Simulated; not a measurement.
# Zr3O: rattled cells

The task, for Zr3O: relax the cell and see what random moves of the atoms cost.

The COD entry's cell or inner coordinates are ideal or old and differ from later refinements, so a difference from it is no clean test against experiment.

Program: an electronic-structure code. Level of theory: DFT PBEsol, scalar-relativistic, plane waves, PAW. These are calculated values, not measurements.

**1. The starting structure**

The structure is hexagonal, space group P6_322 (No. 182). Conventional cell: a = 5.617 Å, b = 5.617 Å, c = 5.185 Å, α = 90.00°, β = 90.00°, γ = 120.00°. Zr (site symmetry 2) has 2 O at 2.28 Å as nearest neighbours. O (site symmetry 32) has 6 Zr at 2.28 Å as nearest neighbours.

Structure file:

```cif
data_structure
_symmetry_space_group_name_H-M 'P 1'
_symmetry_Int_Tables_number 1
_cell_length_a 5.6172
_cell_length_b 5.6172
_cell_length_c 5.1850
_cell_angle_alpha 90.000
_cell_angle_beta 90.000
_cell_angle_gamma 120.000
_cell_volume 141.68
loop_
_atom_site_label
_atom_site_type_symbol
_atom_site_fract_x
_atom_site_fract_y
_atom_site_fract_z
_atom_site_occupancy
Zr1 Zr 0.33330 0.00000 0.00000 1
Zr2 Zr 0.33330 0.33330 0.50000 1
Zr3 Zr 0.00000 0.33330 0.00000 1
Zr4 Zr 0.66670 0.00000 0.50000 1
Zr5 Zr 0.66670 0.66670 0.00000 1
Zr6 Zr 0.00000 0.66670 0.50000 1
O1 O 0.33333 0.66667 0.25000 1
O2 O 0.66667 0.33333 0.75000 1
```

The structure comes from the Crystallography Open Database.

**2. Probe: one point at the start**

input.yaml reads:

```yaml
crystal:
  lattice:
    - [5.6172009101, 0.0, 0.0]
    - [-2.8086004551, 4.8646386863, 0.0]
    - [0.0, 0.0, 5.185]
  atoms:
    - { symbol: Zr, position: [0.3333, 0.0, 0.0] }
    - { symbol: Zr, position: [0.3333, 0.3333, 0.5] }
    - { symbol: Zr, position: [0.0, 0.3333, 0.0] }
    - { symbol: Zr, position: [0.6667, 0.0, 0.5] }
    - { symbol: Zr, position: [0.6667, 0.6667, 0.0] }
    - { symbol: Zr, position: [0.0, 0.6667, 0.5] }
    - { symbol: O, position: [0.3333333333, 0.6666666667, 0.25] }
    - { symbol: O, position: [0.6666666667, 0.3333333333, 0.75] }
basis:
  ecutwfc: 420
kpoints:
  mp_grid: { grid: [6, 6, 4] }
hamiltonian:
  xc: pbesol
scf:
  occupations: { method: gaussian, width: 0.1 }
output:
  forces: true
  stress: true
  eigenvalues: true
```

Run with:

```bash
$ dft run input.yaml --threads 2 --pin off --max-ram 5120MiB --backend cpu --events-out ev --progress --plain --runs-dir out
```

The program printed (excerpt; [...] marks lines left out):

```text
Warning: RAYON_NUM_THREADS=2 ignored (pool sized by the plan → 2); use --threads N
[...]
Pseudopotentials: kind: paw
Pseudopotential: Zr, paw, valence charge 12, recommended cutoff 420 eV (normal), Zr.paw
Pseudopotential: O, paw, valence charge 6, recommended cutoff 420 eV (normal), O.paw
Functional definition: PBEsol
[...]
Crystal: 8 atoms, lattice volume = 141.684 Å³
Basis set: ecut = 420 eV, 2777 PW (Γ), exchange–correlation on 80×80×72 points (8 copies of the dense FFT grid, shifted against one another)
Bands: 51, of which v1, the nominal top of the filled ones, is band 42 counted from 1 (41 counted from 0)
Symmetry: 12 space group operations
Space group: P6322 (ITA 182), of the structure as read, at distance tolerance 5.2e-5 Å
[...]
Entropy (-TS):   -0.016381 eV (-2.048 meV/atom)
Fermi energy:    14.829629 eV
[...]
--- Forces (eV/Å), atoms counted from 1 ---
  atom   1  Zr     0.58215188     0.00000000    -0.00000000
  atom   2  Zr     0.29107594     0.50415831     0.00000000
  atom   3  Zr    -0.29107594     0.50415831     0.00000000
  atom   4  Zr    -0.58215188    -0.00000000     0.00000000
  atom   5  Zr    -0.29107594    -0.50415831    -0.00000000
  atom   6  Zr     0.29107594    -0.50415831     0.00000000
  atom   7  O      0.00000000    -0.00000000    -0.00000000
  atom   8  O     -0.00000000     0.00000000     0.00000000
[...]
--- Stress (GPa, compression-positive) ---
       -3.485454       0.000000      -0.000000
        0.000000      -3.485454       0.000000
        0.000000      -0.000000      -2.816407
  P = ⅓ Tr σ = -3.2624 GPa (-32.624 kbar)
--- Band table (eV; the first three rows and the last of 21) ---
[...]
```

It took 6.2 s on 2 threads of Arm Neoverse V2, shared host; peak memory 0.42 GiB.

The probe gives pressure -3.3 GPa, largest force 0.58 eV/Å, gap on this mesh none (metal). By this gap the next run takes a mesh of 6×6×8.

(Part 1 of 4 ends here.)
